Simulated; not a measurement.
# B2H6 on Si (111), part 2 of 4

The task, for Si: adsorb B2H6 from several starts and take the binding apart.

DFT PBE+D3(BJ), scalar-relativistic, plane waves, PAW. Earlier steps stand in the parts before.

## Step 3: B2H6, upright, over a hollow (nearest Cl) site

Contents of input.yaml:

```yaml
crystal:
  lattice:
    - [7.6671877233, 0.0, 0.0]
    - [-3.8335938617, 6.639979344, 0.0]
    - [0.0, 0.0, 28.3471453509]
  atoms:
    - { symbol: Si, position: [0.6666666667, 0.3333333333, 0.3330141319] }
    - { symbol: Si, position: [0.6666666667, 0.8333333333, 0.3330141319] }
    - { symbol: Si, position: [0.1666666667, 0.3333333333, 0.3330141319] }
    - { symbol: Si, position: [0.1666666667, 0.8333333333, 0.3330141319] }
    - { symbol: Si, position: [0.5, 0.5, 0.3606193478] }
    - { symbol: Si, position: [0.5, 0.0, 0.3606193478] }
    - { symbol: Si, position: [0.0, 0.5, 0.3606193478] }
    - { symbol: Si, position: [0.0, 0.0, 0.3606193478] }
    - { symbol: Si, position: [0.0, 0.5, 0.4433755653] }
    - { symbol: Si, position: [0.0, 0.0, 0.4433755653] }
    - { symbol: Si, position: [0.5, 0.5, 0.4433755653] }
    - { symbol: Si, position: [0.5, 0.0, 0.4433755653] }
    - { symbol: Si, position: [0.8333333333, 0.6666666667, 0.4706364623] }
    - { symbol: Si, position: [0.8333333333, 0.1666666667, 0.4706364623] }
    - { symbol: Si, position: [0.3333333333, 0.6666666667, 0.4706364623] }
    - { symbol: Si, position: [0.3333333333, 0.1666666667, 0.4706364623] }
    - { symbol: H, position: [0.6666666667, 0.3333333333, 0.2800327804] }
    - { symbol: H, position: [0.6666666667, 0.8333333333, 0.2800327804] }
    - { symbol: H, position: [0.1666666667, 0.3333333333, 0.2800327804] }
    - { symbol: H, position: [0.1666666667, 0.8333333333, 0.2800327804] }
    - { symbol: Cl, position: [0.8333333333, 0.6666666667, 0.543701856] }
    - { symbol: Cl, position: [0.8333333333, 0.1666666667, 0.543701856] }
    - { symbol: Cl, position: [0.3333333333, 0.6666666667, 0.543701856] }
    - { symbol: Cl, position: [0.3333333333, 0.1666666667, 0.543701856] }
    - { symbol: B, position: [0.4509517381, 0.6043008695, 0.7119727679] }
    - { symbol: B, position: [0.4509517381, 0.6043008695, 0.6498853874] }
    - { symbol: H, position: [0.5911149654, 0.7143997179, 0.6809290777] }
    - { symbol: H, position: [0.3107850108, 0.4941875857, 0.6809290777] }
    - { symbol: H, position: [0.5, 0.5, 0.732433382] }
    - { symbol: H, position: [0.4018999763, 0.7085873036, 0.732433382] }
    - { symbol: H, position: [0.5, 0.5, 0.6294247734] }
    - { symbol: H, position: [0.4018999763, 0.7085873036, 0.6294247734] }
basis:
  ecutwfc: 420
kpoints:
  mp_grid: { grid: [3, 3, 1] }
hamiltonian:
  xc: pbe
  dispersion: d3bj
scf:
  occupations: { method: gaussian, width: 0.05 }
output:
  forces: true
  eigenvalues: true
  write_density: true
  write_potential: true
  elf: true
  volumetric_format: npy
relax:
  adjacent_minimum: "off"
  f_tol: 0.04
  max_steps: 100
  constraints: [{ sites: [0, 1, 2, 3, 4, 5, 6, 7] }]
efield:
  axis: 3
  dipole_correction: true
  ramp_width: 0.04
```

Command:

```bash
$ dft run input.yaml --threads 4 --pin off --max-ram 10240MiB --backend cpu --events-out ev --progress --plain --runs-dir out
```

The log of the run:

```text
Warning: RAYON_NUM_THREADS=4 ignored (pool sized by the plan → 4); use --threads N
Engine: dft, x86_64-unknown-linux-gnu
Pseudopotentials: kind: paw
Pseudopotential: Si, paw, valence charge 4, recommended cutoff 420 eV (normal), Si.paw
Pseudopotential: H, paw, valence charge 1, recommended cutoff 420 eV (normal), H.paw
Pseudopotential: Cl, paw, valence charge 7, recommended cutoff 420 eV (normal), Cl.paw
Pseudopotential: B, paw, valence charge 3, recommended cutoff 420 eV (normal), B.paw
Functional definition: PBE
  parameter kappa = 0.804
  parameter beta = 0.06672455060314922
  exchange = pbe_x(kappa = kappa, mu = beta*pi^2/3)
  correlation = pbe_c(beta = beta)
Crystal: 32 atoms, lattice volume = 1443.152 Å³
Basis set: ecut = 420 eV, 28193 PW (Γ), exchange–correlation on 108×108×384 points (8 copies of the dense FFT grid, shifted against one another)
Bands: 86, of which v1, the nominal top of the filled ones, is band 54 counted from 1 (53 counted from 0)
Symmetry: 1 space group operations
Space group: P1 (ITA 1), of the structure as read, at distance tolerance 1.1e-4 Å
k-points: 5 of 9 (time reversal used)
Non-local potential: Si, projectors of the file, l = 0: 2, l = 1: 2, l = 2: 2
Non-local potential: H, projectors of the file, l = 0: 2, l = 1: 1
Non-local potential: Cl, projectors of the file, l = 0: 2, l = 1: 2, l = 2: 2
Non-local potential: B, projectors of the file, l = 0: 2, l = 1: 2, l = 2: 1
PAW form: soft (Blöchl's): semilocal exchange-correlation on the pseudo side does not see the compensation charge
PAW one-centre angular grid: Si, 110 points (default); XC on 64 Gauss nodes
PAW one-centre angular grid: H, 110 points (default); XC on 64 Gauss nodes
PAW one-centre angular grid: Cl, 110 points (default); XC on 64 Gauss nodes
PAW one-centre angular grid: B, 110 points (default); XC on 64 Gauss nodes
Initial density: superposition of atomic densities (neutral atoms: chi_scale 0, normalization atom), corrected by the library's trained network
Initial wavefunctions: pseudopotential atomic-orbital guess
Functional: x = pbe(κ = 0.804, μ = 0.2195149727645171), c = pbe(β = 0.06672455060314922)
SCF iter   1: F=—  HF=-14971.460667 eV  |F-HF|=—  |Δ(HF+E_count)|=         —  Δρ=1.73e-3  dr2=2.47e-1  ethr=1.77e-3  p=-0.411 e·Å  D=-5.15e-2 V/Å  ΔV_dip=1.46 eV  dr2_dipole=2.90e-2  V_vac-E_F(+/−)=5.19/3.73 eV  ⟨swp⟩=8.4  Hψ=2482  notcnv=0  defer=37
efield: sawtooth ramp at fractional position 0.9862 (placed from the atoms, in the widest stretch of the axis that holds none; the zero of the levels goes with the place), width 0.0400; the density the first Hamiltonian is built on has a dipole p = -0.411 e·Å; the dipole correction subtracts the counter field D = -5.15e-2 V/Å, which shifts the + side's vacuum level by +1.46 eV against the − side's; the planar-averaged density in the ramp window peaks in size at 1.2e-5 e/Å³
preconditioner: auto → Resta (q_TF=auto, 1.771 Å⁻¹)  ε∞=2.2  [insulator: Δε(μ)=1.239 eV  Ē_g=9.397 eV  σ=0.050 eV  W_gap=1.00  n_scr=134 (ndim 8)  ℏωp=10.2 eV  f_vac=0.588  D(μ)=0.00/eV (n_scr^D=0)  ε∞_Penn≈2.2  vacuum switching on, ρ_ref=6.4e-3 e/Å³]
SCF iter   2: F=—  HF=-14971.430660 eV  |F-HF|=—  |Δ(HF+E_count)|=   3.00e-2  Δρ=9.30e-4  dr2=8.64e-2  ethr=2.29e-4  p=-0.250 e·Å  D=-3.13e-2 V/Å  ΔV_dip=0.89 eV  dr2_dipole=1.65e-2  V_vac-E_F(+/−)=5.10/4.21 eV  ⟨swp⟩=3.4  Hψ=635  notcnv=0  defer=130
SCF iter   3: F=—  HF=-14971.419281 eV  |F-HF|=—  |Δ(HF+E_count)|=   1.14e-2  Δρ=4.63e-4  dr2=6.83e-3  ethr=8.00e-5  p=-0.327 e·Å  D=-4.10e-2 V/Å  ΔV_dip=1.16 eV  dr2_dipole=1.65e-3  V_vac-E_F(+/−)=5.19/4.03 eV  ⟨swp⟩=2.2  Hψ=458  notcnv=0  defer=130
SCF iter   4: F=—  HF=-14971.420486 eV  |F-HF|=—  |Δ(HF+E_count)|=   1.20e-3  Δρ=2.36e-4  dr2=1.83e-3  ethr=6.32e-6  p=-0.297 e·Å  D=-3.72e-2 V/Å  ΔV_dip=1.05 eV  dr2_dipole=5.98e-5  V_vac-E_F(+/−)=5.12/4.07 eV  ⟨swp⟩=2.2  Hψ=626  notcnv=0  defer=130
SCF iter   5: F=—  HF=-14971.421341 eV  |F-HF|=—  |Δ(HF+E_count)|=   8.55e-4  Δρ=7.02e-5  dr2=7.76e-5  ethr=1.70e-6  p=-0.295 e·Å  D=-3.70e-2 V/Å  ΔV_dip=1.05 eV  dr2_dipole=1.67e-7  V_vac-E_F(+/−)=5.13/4.08 eV  ⟨swp⟩=2.0  Hψ=674  notcnv=0  defer=130
SCF iter   6: F=-14971.421406 eV  HF=-14971.421402 eV  |F-HF|=4.45e-6  |Δ(HF+E_count)|=   6.11e-5  Δρ=2.00e-5  dr2=6.41e-6  ethr=3.70e-8  p=-0.295 e·Å  D=-3.70e-2 V/Å  ΔV_dip=1.05 eV  dr2_dipole=6.75e-9  V_vac-E_F(+/−)=5.13/4.08 eV  ⟨swp⟩=28.6  Hψ=5891  notcnv=0
SCF 1 converged in 6 iterations: F = -14971.421406 eV  dr2 = 6.41e-6
relax step   1: F+E_penalty+E_count = -14971.42140603 eV  Δ(F+E_penalty+E_count) = +0.000e0 eV  max|allowed force component| = 3.201e-1 eV/Å  Δτ_max = 0.0000 Å  (6 SCF iters, dr2 threshold 4.00e-5 eV, accepted)
[... from here on, the SCF cycles and remarks between the steps are left out ...]
relax step   2: F+E_penalty+E_count = -14971.45846590 eV  Δ(F+E_penalty+E_count) = -3.706e-2 eV  max|allowed force component| = 2.271e-1 eV/Å  Δτ_max = 0.1928 Å  (7 SCF iters, dr2 threshold 6.41e-6 eV, accepted)
relax step   3: F+E_penalty+E_count = -14971.47096176 eV  Δ(F+E_penalty+E_count) = -1.250e-2 eV  max|allowed force component| = 7.553e-2 eV/Å  Δτ_max = 0.0816 Å  (8 SCF iters, dr2 threshold 3.22e-6 eV, accepted)
relax step   4: F+E_penalty+E_count = -14971.47900521 eV  Δ(F+E_penalty+E_count) = -8.043e-3 eV  max|allowed force component| = 4.637e-2 eV/Å  Δτ_max = 0.1521 Å  (10 SCF iters, accepted)
relax step   5: F+E_penalty+E_count = -14971.46430753 eV  Δ(F+E_penalty+E_count) = +1.470e-2 eV  max|allowed force component| = 3.406e-1 eV/Å  Δτ_max = 0.1906 Å  (8 SCF iters, rejected (line search))
relax step   6: F+E_penalty+E_count = -14971.48065492 eV  Δ(F+E_penalty+E_count) = -1.650e-3 eV  max|allowed force component| = 4.258e-3 eV/Å  Δτ_max = 0.0575 Å  (8 SCF iters, accepted)
relax step   7: F+E_penalty+E_count = -14971.48245072 eV  Δ(F+E_penalty+E_count) = -1.796e-3 eV  max|allowed force component| = 2.916e-2 eV/Å  Δτ_max = 0.0975 Å  (9 SCF iters, accepted)
relax step   8: F+E_penalty+E_count = -14971.48330758 eV  Δ(F+E_penalty+E_count) = -8.569e-4 eV  max|allowed force component| = 6.409e-2 eV/Å  Δτ_max = 0.1226 Å  (10 SCF iters, accepted)
relax step   9: F+E_penalty+E_count = -14971.48431624 eV  Δ(F+E_penalty+E_count) = -1.009e-3 eV  max|allowed force component| = 4.450e-2 eV/Å  Δτ_max = 0.0224 Å  (4 SCF iters, dr2 threshold 4.11e-6 eV, accepted)
relax step  10: F+E_penalty+E_count = -14971.48666343 eV  Δ(F+E_penalty+E_count) = -2.347e-3 eV  max|allowed force component| = 4.150e-2 eV/Å  Δτ_max = 0.1237 Å  (10 SCF iters, accepted)
relax step  11: F+E_penalty+E_count = -14971.48864838 eV  Δ(F+E_penalty+E_count) = -1.985e-3 eV  max|allowed force component| = 6.580e-2 eV/Å  Δτ_max = 0.1992 Å  (10 SCF iters, accepted)
relax step  12: F+E_penalty+E_count = -14971.48885970 eV  Δ(F+E_penalty+E_count) = -2.113e-4 eV  max|allowed force component| = 7.587e-2 eV/Å  Δτ_max = 0.1686 Å  (8 SCF iters, dr2 threshold 3.77e-6 eV, accepted)
relax step  13: F+E_penalty+E_count = -14971.49011688 eV  Δ(F+E_penalty+E_count) = -1.257e-3 eV  max|allowed force component| = 5.211e-2 eV/Å  Δτ_max = 0.0460 Å  (6 SCF iters, dr2 threshold 5.76e-6 eV, accepted)
relax step  14: F+E_penalty+E_count = -14971.49070893 eV  Δ(F+E_penalty+E_count) = -5.920e-4 eV  max|allowed force component| = 3.502e-2 eV/Å  Δτ_max = 0.0384 Å  (7 SCF iters, accepted)
relax step  15: F+E_penalty+E_count = -14971.49164652 eV  Δ(F+E_penalty+E_count) = -9.376e-4 eV  max|allowed force component| = 2.047e-2 eV/Å  Δτ_max = 0.1083 Å  (8 SCF iters, accepted)
WARN: The output density's exchange-correlation potential varies sharply where the density is thin. Do not read a vacuum level from v_tot or v_xc, or from such a field of the output density. On a cell that repeats whose density bears no net charge and no dipole along the vacuum's axis use v_es (v_loc + v_h of the components); under efield.dipole_correction with no amplitude use v_es + v_field, which holds any external_charges[].barrier, or the levels of the report's work_function block, which leave it out; under a non-zero efield.amplitude the vacuum is tilted and has no level; on a cell that repeats and bears such a dipole with no correction it is tilted too, and efield.dipole_correction with no amplitude gives each side of its ramp a level where efield: is served; in a cell that repeats whose density bears a net charge (total_charge, or a fill off its count) it is curved and has none; of a slab under crystal.periodic whose density bears no net charge use v_es, which has a level on each side, short of where the two are joined; of another it falls or rises all the way out and has none; of a slab beside external_charges read slab_vacuum_level instead, which it has where they leave it neutral. The grid or the basis barely resolves most such structure, and the values can differ between equally converged runs; as a rule a tighter scf.convergence.dr2_threshold does not remove it. Where the density itself ripples (under the LDA too) a higher basis.ecutwfc lessens it. The files hold the spikes' plane waves up to the density's cutoff. Files: v_tot_of_output_density and the like, and their columns of v_z.tsv (output.write_potential); v_xc_of_output_density and the like, and their columns of v_comp_z.tsv (output.write_potential_components). Measured: with its Gaussian average of σ = 0.25 Å subtracted twice, the exchange-correlation potential is over 0.1 eV at 6372 of the grid points where the equally averaged density (valence and model cores) is under 1e-3 e/Å³, and 1.48 eV at the most among them, at an averaged density of 1.7e-4 e/Å³. The input density's (outcome.potential() and, of a run that writes arrays, v_tot and v_xc) is over 0.1 eV, so measured, at 6361 points of its own thin density, 1.48 eV at the most. See output.write_potential in the manual, Limitations
SCF converged after 8 iterations
Free energy (F): -14971.491647 eV
Harris-Foulkes:  -14971.491647 eV  (|F-HF|=1.14e-9)
Internal energy: -14971.491647 eV  (E = F + TS)
E sigma→0 (E₀):  -14971.491647 eV
Fermi energy:    -1.344750 eV
Dipole field:    D = -0.038157 V/Å  (p = -0.304319 e·Å, saw-weighted, corrected)
Work function:   Φ+ = 5.1705 eV   Φ− = 4.0888 eV
Levels:          The Fermi level and band energies are counted from a zero that moves with the ramp; work functions are not
--- Per-component energies (eV) ---
  E_band       = -802.843874
  E_kinetic    = 1524.544840
  E_local      = -39540.537637  (includes V_loc(G=0)·N_el)
  E_nonlocal   = 569.514941
  E_hartree    = 19055.815469
  E_xc         = -1462.672602
  E_vxc        = -1423.526830  (∫ρ·V_xc dr)
  E_paw        = -11005.020335  (= ΣΔE_a)
  E_vpaw       = -39.752229  (= ΣTr[D̂ρ^β])
  E_aug_tail   = -0.012339  (compensation charges beyond the density's cutoff)
  E_efield     = 0.005806  (sawtooth field / dipole correction)
  E_vefield    = -4.698287  (∫n·V_field dr)
  E_ewald      = 15891.683008
  E_disp       = -4.812798  (pairwise vdW)
  E_smearing   = -0.000000  (= −TS)
  E_closure    = -0.000000  (closes the sum)
  Σ components = -14971.491647   (vs F -14971.491647, Δ=0.00e0)
--- Forces (eV/Å), atoms counted from 1 ---
  atom   1  Si     0.00097737     0.00041203     0.13692340
  atom   2  Si     0.00004950    -0.00097340     0.14222967
  atom   3  Si     0.00049412     0.00056512     0.13596949
  atom   4  Si     0.00072024     0.00006564     0.14284123
  atom   5  Si     0.00285324    -0.00067857    -0.13558631
  atom   6  Si     0.00000630     0.00784760    -0.13545945
  atom   7  Si     0.00095078    -0.00717853    -0.14307776
  atom   8  Si     0.00188651     0.00822689    -0.13866253
  atom   9  Si     0.00551955     0.00274997    -0.00757296
  atom  10  Si     0.00104603     0.00046336     0.00011220
  atom  11  Si    -0.00158225     0.00162636    -0.00406846
  atom  12  Si     0.00075876    -0.00350440    -0.00673776
  atom  13  Si    -0.00242018     0.00389593     0.00620352
  atom  14  Si     0.00344899    -0.00295414     0.00636286
  atom  15  Si    -0.00352415    -0.00032183    -0.01257552
  atom  16  Si    -0.00402585    -0.00181297     0.00557067
  atom  17  H     -0.00101032    -0.00010038    -0.00172742
  atom  18  H     -0.00034145     0.00004542     0.00013389
  atom  19  H     -0.00106896    -0.00032627     0.00031281
  atom  20  H     -0.00056856    -0.00032486     0.00030319
  atom  21  Cl    -0.00295990    -0.00140083    -0.00030605
  atom  22  Cl    -0.00083617    -0.00026864    -0.00322710
  atom  23  Cl    -0.00029006    -0.00042147     0.01649078
  atom  24  Cl    -0.00010822     0.00038310    -0.00281656
  atom  25  B      0.02046756    -0.00040819     0.01121356
  atom  26  B     -0.00093506    -0.00009141    -0.00396799
  atom  27  H     -0.01169112    -0.00788679     0.01112720
  atom  28  H     -0.00302133     0.00618480    -0.02030578
  atom  29  H     -0.00914867     0.00724247     0.00371678
  atom  30  H      0.00336842    -0.00063909     0.00062419
  atom  31  H     -0.00500963     0.00132267    -0.00558095
  atom  32  H      0.00594670    -0.01168555     0.00153937
  max |Σ_I F_I| component: 5.40e-5 eV/Å
--- Band table (eV; the first three rows and the last of 5) ---
  k-point 0: bands = ["-17.6557", "-17.4114", "-17.4102", "-17.4074", "-13.3206", "-12.8231", "-12.1353", "-11.1830", "-11.1821", "-11.1814", "-10.3836", "-10.3829", "-10.3810", "-9.2787", "-9.2777", "-9.2750", "-8.6106", "-8.6092", "-8.6085", "-8.3751", "-7.4672", "-6.9320", "-6.8562", "-6.5226", "-6.5161", "-6.5153", "-6.0527", "-6.0476", "-6.0465", "-5.6645", "-5.4351", "-5.3810", "-5.3764", "-5.2219", "-5.0762", "-5.0741", "-5.0704", "-4.4763", "-4.4752", "-4.2297", "-4.1056", "-4.0551", "-4.0549", "-4.0541", "-4.0518", "-4.0454", "-4.0023", "-3.1244", "-3.1233", "-3.1226", "-2.6376", "-2.6366", "-1.9653", "-1.9646", "-0.7251", "-0.7231", "-0.7214", "-0.1542", "-0.0517", "-0.0451", "-0.0448", "0.2554", "0.3084", "0.3126", "0.3153", "1.3514", "1.3542", "1.4027", "1.4213", "1.4230", "1.5948", "1.6578", "1.6589", "1.7779", "2.4488", "2.8346", "2.8371", "2.8384", "2.8700", "3.3756", "3.3905", "3.4051", "3.4678", "3.7439", "3.7930", "3.8243"]
[... 3 lines left out ...]
--- Relaxed structure (15 steps of the walk, 14 accepted, 0 SCFs on fresh bases) ---
  F+E_penalty+E_count = -14971.49164652 eV   max|allowed force component| = 2.047e-2 eV/Å
  atoms:
    - { symbol: Si, position: [0.6666666667, 0.3333333333, 0.3330141319] }
    - { symbol: Si, position: [0.6666666666999999, 0.8333333333, 0.3330141319] }
    - { symbol: Si, position: [0.1666666667, 0.3333333333, 0.3330141319] }
    - { symbol: Si, position: [0.16666666670000002, 0.8333333333, 0.3330141319] }
    - { symbol: Si, position: [0.5, 0.5, 0.3606193478] }
    - { symbol: Si, position: [0.5, 0.0, 0.3606193478] }
    - { symbol: Si, position: [5.551115123125783e-17, 0.5, 0.3606193478] }
    - { symbol: Si, position: [0.0, 0.0, 0.3606193478] }
    - { symbol: Si, position: [9.435371436786189e-5, 0.49989662333572615, 0.44335152485702717] }
    - { symbol: Si, position: [0.00041953587126814375, 0.00039377203733008897, 0.44337235858459073] }
    - { symbol: Si, position: [0.5004598105115786, 0.5003505016071462, 0.44337863547604567] }
    - { symbol: Si, position: [0.5001264592146518, 0.00022023966028473257, 0.44338372613533356] }
    - { symbol: Si, position: [0.8340027518509456, 0.667036194713499, 0.4704531391271782] }
    - { symbol: Si, position: [0.8334033415477398, 0.16668096400708338, 0.4706021042330084] }
    - { symbol: Si, position: [0.3334577710253835, 0.6668184471576732, 0.4704622818243745] }
    - { symbol: Si, position: [0.33378160662917566, 0.16714492543094903, 0.470609591984435] }
    - { symbol: H, position: [0.6667967289000402, 0.3333999145533198, 0.28000616977939] }
    - { symbol: H, position: [0.6668182498807751, 0.8334748486697209, 0.2800037340897184] }
    - { symbol: H, position: [0.16699166576016122, 0.3334825536492907, 0.2800019378101711] }
    - { symbol: H, position: [0.16673820461364136, 0.8333364303710661, 0.28000366457093284] }
    - { symbol: Cl, position: [0.8349695642937407, 0.6675707023187132, 0.5434731922478077] }
    - { symbol: Cl, position: [0.8331518939232635, 0.16622227027416783, 0.5436880747808052] }
    - { symbol: Cl, position: [0.33396424764430177, 0.6677814119125633, 0.5434314925638195] }
    - { symbol: Cl, position: [0.33442238107453265, 0.16805630646165778, 0.543687751918251] }
    - { symbol: B, position: [0.49128466908098706, 0.5564155160997253, 0.717799206198295] }
    - { symbol: B, position: [0.5320863237208403, 0.6326773870734046, 0.658585972038051] }
    - { symbol: H, position: [0.6580752245260219, 0.6720760132694058, 0.6939870753796161] }
    - { symbol: H, position: [0.36531768658652536, 0.5182368928384125, 0.6824944543953175] }
    - { symbol: H, position: [0.4888470262102125, 0.4043283560771826, 0.7285277561362425] }
    - { symbol: H, position: [0.4668374850393484, 0.6571990029740278, 0.7462989606999044] }
    - { symbol: H, position: [0.5559707686768085, 0.5306135861942956, 0.630388977427929] }
    - { symbol: H, position: [0.5353264648172287, 0.7847470355993089, 0.6474045754999329] }
```

It took 4.9 min on 4 threads of Intel Xeon Platinum 8488C (Sapphire Rapids), shared host; peak memory 2.9 GiB.

Relaxation path:

| step | E - E(step 1) (eV/cell) | largest force component (eV/Å) |
| --- | --- | --- |
| 1 | 0.0000 | 0.3201 |
| 2 | -0.0371 | 0.2271 |
| 3 | -0.0496 | 0.0755 |
| 4 | -0.0576 | 0.0464 |
| 5 | -0.0429 | 0.3406 |
| 6 | -0.0592 | 0.0043 |
| 7 | -0.0610 | 0.0292 |
| 8 | -0.0619 | 0.0641 |
| 9 | -0.0629 | 0.0445 |
| 10 | -0.0653 | 0.0415 |
| 11 | -0.0672 | 0.0658 |
| 12 | -0.0675 | 0.0759 |
| 13 | -0.0687 | 0.0521 |
| 14 | -0.0693 | 0.0350 |
| 15 | -0.0702 | 0.0205 |

Step 1 is the start. Step 5 was tried and not accepted.

Read from this run: gap on the mesh 1.24 eV; ionisation potential 5.79 eV (top face), 4.71 eV (bottom face); electron affinity 4.55 eV (top face), 3.47 eV (bottom face); dipole along +c -0.304 e·Å per cell.

Density in a lattice plane of the grid's cell (edges 7.67 and 28.35 Å, at 0.657 of the third edge), which holds Si and Cl and H.

Ten even steps from '0' (0.00 e/Å³) to '9' (1.18 e/Å³):
```
000000
000000
000000
000000
000900
000390
000610
000000
114115
005005
232232
000000
220220
000000
000000
000000
000000
000000
000000
000000
```
Columns run along the first of these edges and rows up along the second, over one cell in 6 and 20 even steps from the bottom left corner. Atoms in the plane (fractional): Si at (0.83, 0.47), Si at (0.33, 0.47), Cl at (0.83, 0.54), Cl at (0.33, 0.54), H at (0.66, 0.69), H at (0.47, 0.75).

ELF in the same plane.

Ten even steps from '0' (0.00) to '9' (1.00):
```
000000
000000
000000
008700
009910
000393
002550
001001
674674
118117
882882
320320
880880
210210
110110
000000
000000
000000
000000
000000
```
Columns run along the first of these edges and rows up along the second, over one cell in 6 and 20 even steps from the bottom left corner. Atoms in the plane (fractional): Si at (0.83, 0.47), Si at (0.33, 0.47), Cl at (0.83, 0.54), Cl at (0.33, 0.54), H at (0.66, 0.69), H at (0.47, 0.75).

Both are smooth fields of the valence electrons: close to the nuclei they are not physical.

The highest ELF values outside the cores: 1.00 beside H, off the lines to its neighbours, 1.0 Å from H; 1.00 at H; 0.97 on the Si–Si line, 1.1 Å from Si.

[end of part 2 of 4]
